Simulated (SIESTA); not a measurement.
**CuO2 under changes of volume**

One of the cells (10.657 Å³/atom); the others are scaled copies at fixed shape and fractional positions:

```
Cu O
1.0
     1.41261   -5.21075    0.00000
     1.41261    5.21075    0.00000
     0.00000    0.00000    4.34342
Cu O
2 4
Direct
  0.16725 0.83275 0.75000
  0.83275 0.16725 0.25000
  0.78897 0.21103 0.75000
  0.21103 0.78897 0.25000
  0.55149 0.44851 0.75000
  0.44851 0.55149 0.25000
```

The cell comes from a database or a generator and needn't be the stable form of this composition.

* Program: SIESTA 5.4.2
* Functional: LDA
* Potentials or basis: PseudoDojo 0.4 standard (LDA files)
* Basis: DZP (energy shift 0.003 Ry; two zetas on semicore shells)
* Grid cutoff: 800 Ry
* Energy shift: 0.003 Ry
* k mesh: 8 × 8 × 4
* Occupations: fermi-dirac, width 0.05 eV
* Spin: no spin polarisation

```tsv
volume (Å³/atom)	energy over the lowest point (meV/atom)	pressure (GPa)	largest force (eV/Å)
10.018	0.00	-3.0	0.505
10.231	?	?	?
10.444	17.62	-9.9	0.212
10.657	32.76	-12.7	0.418
10.870	51.46	-15.2	0.605
11.083	73.29	-17.4	0.779
11.296	97.86	-19.3	0.937
```

Q: What does the run at 10.231 Å³/atom give?

A: Energy over the lowest point 6.54 meV/atom; pressure -6.6 GPa; largest force 0.251 eV/Å.

Worked out: A Birch-Murnaghan fit of order 3 (a polynomial in V^(-2/3)) to the other rows has its minimum at 9.86 Å³/atom, just outside them, with B0 = V·E''(V) = 199 GPa and B' = 4.9 at fixed shape and positions, which overstates the stiffness. It gives 6.52 meV/atom at 10.231 Å³/atom, against the run's 6.54, and -dE/dV = -6.7 GPa, against -6.6.

Energies are extrapolated to zero smearing.

Caveats: some runs use coarse meshes; short orbitals over semicore shells can move pressures by several GPa; the basis of atomic orbitals isn't converged, which shifts pressures, moduli and gaps; the run has no spin polarisation.

Run times: 7 timed runs behind this (LDA single point; inputs of 6 atoms) took 3.1 to 3.8 min of wall time each (median 3.5 min), on one thread of Arm Neoverse V1. Launch command of the longest: `siesta CuO2.fdf > CuO2.out 2>&1`. The hosts were shared with other jobs, which can slow a run.
